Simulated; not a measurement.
**Ionising cobalt step by step, Co to Co¹⁰⁺**

Wanted: the ionisation ladder of cobalt and its errors against NIST. Each value is a difference of total energies (Δ-SCF).

Method: non-relativistic Kohn-Sham, PBEsol, spin-polarised, spherical densities, point nucleus; open shells are filled with parallel spins first. Code: a radial shooting solver on a logarithmic mesh, Libxc functionals.

**Measured values to compare with.**

NIST Atomic Spectra Database reports: ionisation energy of Co 7.88101 eV; ionisation energy of Co⁺ 17.0844 eV; ionisation energy of Co⁸⁺ 186.14 ± 0.25 eV.

How close the calculation comes is told below.

## 1. What is computed

- element: cobalt (Z = 27)
- charges: 0 to 10
- first configuration: [Ar] 3d7 4s2
- last configuration: [Ne] 3s2 3p5

The outer shells:

Co
```
[Ar] core
3d [↑↓][↑↓][↑ ][↑ ][↑ ]
4s [↑↓]
```

Co¹⁰⁺
```
[Ne] core
3s [↑↓]
3p [↑↓][↑↓][↑ ]
```

In the logs a row gives level, spin channel, occupation and eigenvalue; Etot, Ekin, Encl (electron-nucleus), Eh (Hartree) and Exc are energies, all in hartree; err is the last residual, it the number of iterations.

## 2. Co, [Ar] 3d7 4s2

Input:

```text
Z 27
configuration [Ar] 3d7 4s2
relativity non-relativistic
functional pbe_sol,pbe_sol
spin polarised
nucleus point
```

Log:

```text
1s      1   1.0000        -275.92246658
2s      1   1.0000         -32.43138753
2p      1   3.0000         -28.16203891
3s      1   1.0000          -3.71050487
3p      1   3.0000          -2.43644354
3d      1   5.0000          -0.35811395
4s      1   1.0000          -0.20679461
1s      2   1.0000        -275.92225186
2s      2   1.0000         -32.37119387
2p      2   3.0000         -28.11711592
3s      2   1.0000          -3.59041039
3p      2   3.0000          -2.31830095
3d      2   2.0000          -0.25217496
4s      2   1.0000          -0.18752850
Etot -1381.2536670622576
Ekin 1380.0714665700486
Encl -3293.0555562555746
Eh 589.3977134068762
Exc -57.667290783607726
err 2.6205672696630106e-09
it 14
```

4s down is the highest filled level (-5.103 eV).

Sizes of the orbitals, from the radial functions (bohr):

```
  level  occupation  energy (eV)     <r>  outermost maximum (interpolated)  90 % within  nodes
  3s up           1      -100.97  0.7828                             0.676         1.17      2
3s down           1      -97.700  0.7851                             0.677         1.18      2
  3p up           3      -66.299  0.8190                             0.681         1.26      1
3p down           3      -63.084  0.8231                             0.682         1.27      1
  3d up           5       -9.745   1.041                             0.663         1.82      0
3d down           2       -6.862   1.105                             0.670         1.98      0
  4s up           1       -5.627   2.866                              2.31         4.39      3
4s down           1       -5.103   2.995                              2.41         4.60      3
```

Radial density 4πr²ρ:

```
r (bohr)  4πr²ρ (e/bohr)
 0.00212          0.6748
 0.00319           1.440
 0.00484           3.028
 0.00728           6.004
  0.0109           11.14
  0.0165           18.75
  0.0250           27.42
  0.0375           32.32
  0.0564           29.74
  0.0849           25.46
   0.128           30.88
   0.193           36.15
   0.291           23.13
   0.438           14.55
   0.658           18.48
   0.997           11.69
    1.50           3.778
    2.26           1.459
    3.39          0.6180
    5.14          0.1143
    7.73        0.006241
```

## 3. Co⁺, [Ar] 3d8

Input:

```text
Z 27
configuration [Ar] 3d8 4s0 4p0
relativity non-relativistic
functional pbe_sol,pbe_sol
spin polarised
nucleus point
```

Log:

```text
1s      1   1.0000        -276.03913665
2s      1   1.0000         -32.50658436
2p      1   3.0000         -28.24304549
3s      1   1.0000          -3.80293476
3p      1   3.0000          -2.53472586
3d      1   5.0000          -0.48090861
4s      1   0.0000          -0.40608781
4p      1   0.0000          -0.23148235
1s      2   1.0000        -276.03915023
2s      2   1.0000         -32.46948521
2p      2   3.0000         -28.21539909
3s      2   1.0000          -3.72786765
3p      2   3.0000          -2.46081522
3d      2   3.0000          -0.41518312
4s      2   0.0000          -0.38549074
4p      2   0.0000          -0.21972882
Etot -1380.990451525484
Ekin 1379.811343035002
Encl -3289.3889081774796
Eh 586.2840820243587
Exc -57.69696840736512
err 2.494411756601249e-09
it 16
```

Removing an electron from Co costs 7.162 eV. Highest occupied level: 3d down at -11.298 eV.

## 4. Co²⁺, [Ar] 3d7

Input:

```text
Z 27
configuration [Ar] 3d7
relativity non-relativistic
functional pbe_sol,pbe_sol
spin polarised
nucleus point
```

Log:

```text
1s      1   1.0000        -276.62258107
2s      1   1.0000         -33.11458251
2p      1   3.0000         -28.84666093
3s      1   1.0000          -4.40525481
3p      1   3.0000          -3.13179040
3d      1   5.0000          -1.04601196
1s      2   1.0000        -276.62260104
2s      2   1.0000         -33.05406813
2p      2   3.0000         -28.80156105
3s      2   1.0000          -4.28398013
3p      2   3.0000          -3.01225406
3d      2   2.0000          -0.93467204
Etot -1380.3262398707686
Ekin 1379.1831293874525
Encl -3273.7310883694036
Eh 571.50722926504
Exc -57.28551015385746
err 2.9887897013503635e-09
it 15
```

Ionisation energy of Co⁺: 18.074 eV. The top filled level is 3d down, -25.434 eV.

## 5. Co³⁺, [Ar] 3d6

Input:

```text
Z 27
configuration [Ar] 3d6
relativity non-relativistic
functional pbe_sol,pbe_sol
spin polarised
nucleus point
```

Log:

```text
1s      1   1.0000        -277.34938042
2s      1   1.0000         -33.87680395
2p      1   3.0000         -29.60337412
3s      1   1.0000          -5.13312671
3p      1   3.0000          -3.85168511
3d      1   5.0000          -1.73381200
1s      2   1.0000        -277.34939154
2s      2   1.0000         -33.78767638
2p      2   3.0000         -29.53693919
3s      2   1.0000          -4.95690453
3p      2   3.0000          -3.67776591
3d      2   1.0000          -1.56677463
Etot -1379.0837397919847
Ekin 1377.9844251250195
Encl -3254.2922064437907
Eh 553.977697384036
Exc -56.75365585724951
err 1.6644377873650145e-09
it 15
```

Removing an electron from Co²⁺ costs 33.810 eV. 3d down is the highest filled level (-42.634 eV).

## 6. Co⁴⁺, [Ar] 3d5

Input:

```text
Z 27
configuration [Ar] 3d5
relativity non-relativistic
functional pbe_sol,pbe_sol
spin polarised
nucleus point
```

Log:

```text
1s      1   1.0000        -278.19752456
2s      1   1.0000         -34.76927779
2p      1   3.0000         -30.48960218
3s      1   1.0000          -5.95732894
3p      1   3.0000          -4.66642642
3d      1   5.0000          -2.52187276
1s      2   1.0000        -278.19750476
2s      2   1.0000         -34.64565847
2p      2   3.0000         -30.39745016
3s      2   1.0000          -5.71642190
3p      2   3.0000          -4.42828331
3d      2   0.0000          -2.28748605
Etot -1377.1632257470724
Ekin 1376.114455255126
Encl -3231.6625262174803
Eh 534.5240297872151
Exc -56.139184571933164
err 2.96190602700941e-09
it 14
```

E(Co⁴⁺) − E(Co³⁺) = 52.260 eV. The top filled level is 3d up, -68.624 eV.

## 7. Co⁵⁺, [Ar] 3d4

Input:

```text
Z 27
configuration [Ar] 3d4 4s0 4p0
relativity non-relativistic
functional pbe_sol,pbe_sol
spin polarised
nucleus point
```

Log:

```text
1s      1   1.0000        -279.18138026
2s      1   1.0000         -35.78078499
2p      1   3.0000         -31.50074932
3s      1   1.0000          -6.83433059
3p      1   3.0000          -5.53374304
3d      1   4.0000          -3.37012556
4s      1   0.0000          -2.17740639
4p      1   0.0000          -1.82670871
1s      2   1.0000        -279.18128909
2s      2   1.0000         -35.67072612
2p      2   3.0000         -31.41867375
3s      2   1.0000          -6.62641916
3p      2   3.0000          -5.32781467
3d      2   0.0000          -3.16298014
4s      2   0.0000          -2.09892474
4p      2   0.0000          -1.75513469
Etot -1374.223447181315
Ekin 1373.2112943688467
Encl -3205.4666484617846
Eh 513.2146531126817
Exc -55.182746201058876
err 5.315547220193342e-10
it 15
```

Ionisation energy of Co⁴⁺: 79.995 eV. The top filled level is 3d up, -91.706 eV.

## 8. Co⁶⁺, [Ar] 3d3

Input:

```text
Z 27
configuration [Ar] 3d3 4s0 4p0
relativity non-relativistic
functional pbe_sol,pbe_sol
spin polarised
nucleus point
```

Log:

```text
1s      1   1.0000        -280.26717856
2s      1   1.0000         -36.89429981
2p      1   3.0000         -32.61514874
3s      1   1.0000          -7.77284617
3p      1   3.0000          -6.46315751
3d      1   3.0000          -4.28941140
4s      1   0.0000          -2.72943256
4p      1   0.0000          -2.34748741
1s      2   1.0000        -280.26704766
2s      2   1.0000         -36.80253661
2p      2   3.0000         -32.54670465
3s      2   1.0000          -7.60491747
3p      2   3.0000          -6.29637302
3d      2   0.0000          -4.11815941
4s      2   0.0000          -2.66629995
4p      2   0.0000          -2.28872667
Etot -1370.399319039721
Ekin 1369.4268211548033
Encl -3176.591700481641
Eh 490.9125848816294
Exc -54.147024594512416
err 2.7361103573723786e-10
it 15
```

Removing an electron from Co⁵⁺ costs 104.06 eV. The top filled level is 3d up, -116.72 eV.

## 9. Co⁷⁺, [Ar] 3d2

Input:

```text
Z 27
configuration [Ar] 3d2
relativity non-relativistic
functional pbe_sol,pbe_sol
spin polarised
nucleus point
```

Log:

```text
1s      1   1.0000        -281.45026056
2s      1   1.0000         -38.10302244
2p      1   3.0000         -33.82647058
3s      1   1.0000          -8.76554373
3p      1   3.0000          -7.44793699
3d      1   2.0000          -5.27353922
1s      2   1.0000        -281.45012603
2s      2   1.0000         -38.03500047
2p      2   3.0000         -33.77573825
3s      2   1.0000          -8.64494233
3p      2   3.0000          -7.32774471
3d      2   0.0000          -5.14766708
Etot -1365.623019894071
Ekin 1364.6930785826894
Encl -3145.1588333948685
Eh 467.89305952727216
Exc -53.050324609164235
err 3.4912877362256077e-09
it 14
```

Removing an electron from Co⁶⁺ costs 129.97 eV. The top filled level is 3d up, -143.50 eV.

## 10. Co⁸⁺, [Ar] 3d1

Input:

```text
Z 27
configuration [Ar] 3d1 4s0 4p0
relativity non-relativistic
functional pbe_sol,pbe_sol
spin polarised
nucleus point
```

Log:

```text
1s      1   1.0000        -282.72726133
2s      1   1.0000         -39.40135462
2p      1   3.0000         -35.12963857
3s      1   1.0000          -9.80658444
3p      1   3.0000          -8.48266380
3d      1   1.0000          -6.31720364
4s      1   0.0000          -3.94205332
4p      1   0.0000          -3.50847849
1s      2   1.0000        -282.72716643
2s      2   1.0000         -39.36347330
2p      2   3.0000         -35.10139664
3s      2   1.0000          -9.74146706
3p      2   3.0000          -8.41750223
3d      2   0.0000          -6.24763791
4s      2   0.0000          -3.91732010
4p      2   0.0000          -3.48469602
Etot -1359.8323948181405
Ekin 1358.9479514665
Encl -3111.2551540457653
Eh 444.38511044764334
Exc -51.910302686518776
err 2.3464311023504305e-09
it 13
```

Ionisation energy of Co⁷⁺: 157.57 eV. Highest occupied level: 3d up at -171.90 eV.

## 11. Co⁹⁺, [Ar]

Input:

```text
Z 27
configuration [Ar] 4s0 3d0
relativity non-relativistic
functional pbe_sol,pbe_sol
spin polarised
nucleus point
```

Log:

```text
1s      1   1.0000        -284.09550252
2s      1   1.0000         -40.78408783
2p      1   3.0000         -36.52006665
3s      1   1.0000         -10.89064384
3p      1   3.0000          -9.56227136
4s      1   0.0000          -4.59757728
3d      1   0.0000          -7.41506402
1s      2   1.0000        -284.09550252
2s      2   1.0000         -40.78408783
2p      2   3.0000         -36.52006665
3s      2   1.0000         -10.89064384
3p      2   3.0000          -9.56227136
4s      2   0.0000          -4.59757728
3d      2   0.0000          -7.41506402
Etot -1352.9705360039363
Ekin 1352.1347404727962
Encl -3074.9496533731285
Eh 420.58996351595727
Exc -50.745586619561166
err 3.4006310063491993e-09
it 13
```

Ionisation energy of Co⁸⁺: 186.72 eV. Highest occupied level: 3p at -260.20 eV.

## 12. Co¹⁰⁺, [Ne] 3s2 3p5

Input:

```text
Z 27
configuration [Ne] 3s2 3p5
relativity non-relativistic
functional pbe_sol,pbe_sol
spin polarised
nucleus point
```

Log:

```text
1s      1   1.0000        -285.68118412
2s      1   1.0000         -42.22750593
2p      1   3.0000         -37.98909162
3s      1   1.0000         -12.06867452
3p      1   3.0000         -10.73952957
1s      2   1.0000        -285.65514214
2s      2   1.0000         -42.20605865
2p      2   3.0000         -37.95910357
3s      2   1.0000         -11.98016869
3p      2   2.0000         -10.65166957
Etot -1342.8650305872343
Ekin 1342.0802182306975
Encl -3032.388016862952
Eh 396.93459531865705
Exc -49.491827273636844
err 1.678341731361799e-09
it 13
```

Removing an electron from Co⁹⁺ costs 274.98 eV. The top filled level is 3p down, -289.85 eV.

## 13. Summary of results

```
species  configuration  Δ-SCF (eV)  −ε(HOMO) (eV)          NIST (eV)  error (%)
     Co   [Ar] 3d7 4s2       7.162          5.103       7.881 (exp.)       -9.1
    Co⁺       [Ar] 3d8      18.074         11.298      17.084 (exp.)       +5.8
   Co²⁺       [Ar] 3d7      33.810         25.434   33.5 (semi-emp.)       +0.9
   Co³⁺       [Ar] 3d6      52.260         42.634   51.3 (semi-emp.)       +1.9
   Co⁴⁺       [Ar] 3d5      79.995         68.624   79.5 (semi-emp.)       +0.6
   Co⁵⁺       [Ar] 3d4      104.06         91.706  102.0 (semi-emp.)       +2.0
   Co⁶⁺       [Ar] 3d3      129.97         116.72  128.9 (semi-emp.)       +0.8
   Co⁷⁺       [Ar] 3d2      157.57         143.50    158 (semi-emp.)       -0.1
   Co⁸⁺       [Ar] 3d1      186.72         171.90       186.1 (exp.)       +0.3
   Co⁹⁺           [Ar]      274.98         260.20  275.4 (semi-emp.)       -0.2
```

In words: Reference values: NIST Atomic Spectra Database (exp. measured, semi-emp. semi-empirical, theory a theoretical value adopted there). The steepest step, after dividing by the final charge, comes at Co⁹⁺ in [Ar], where the value goes from 186.72 to 274.98 eV. There the highest level belongs to another shell. The Δ-SCF values miss the measured or semi-empirical entries by +0.3 % in the signed mean; the largest miss is -9.1 % (Co). Minus the highest eigenvalue gives 63 to 95 % of the Δ-SCF value along the ladder. Open shells are spherical and high-spin; term and fine-structure splittings are not resolved.

Cost: 11 timed runs behind this took 0.1 to 3.9 s of wall time each (median 0.13 s), on one thread (processor not recorded).
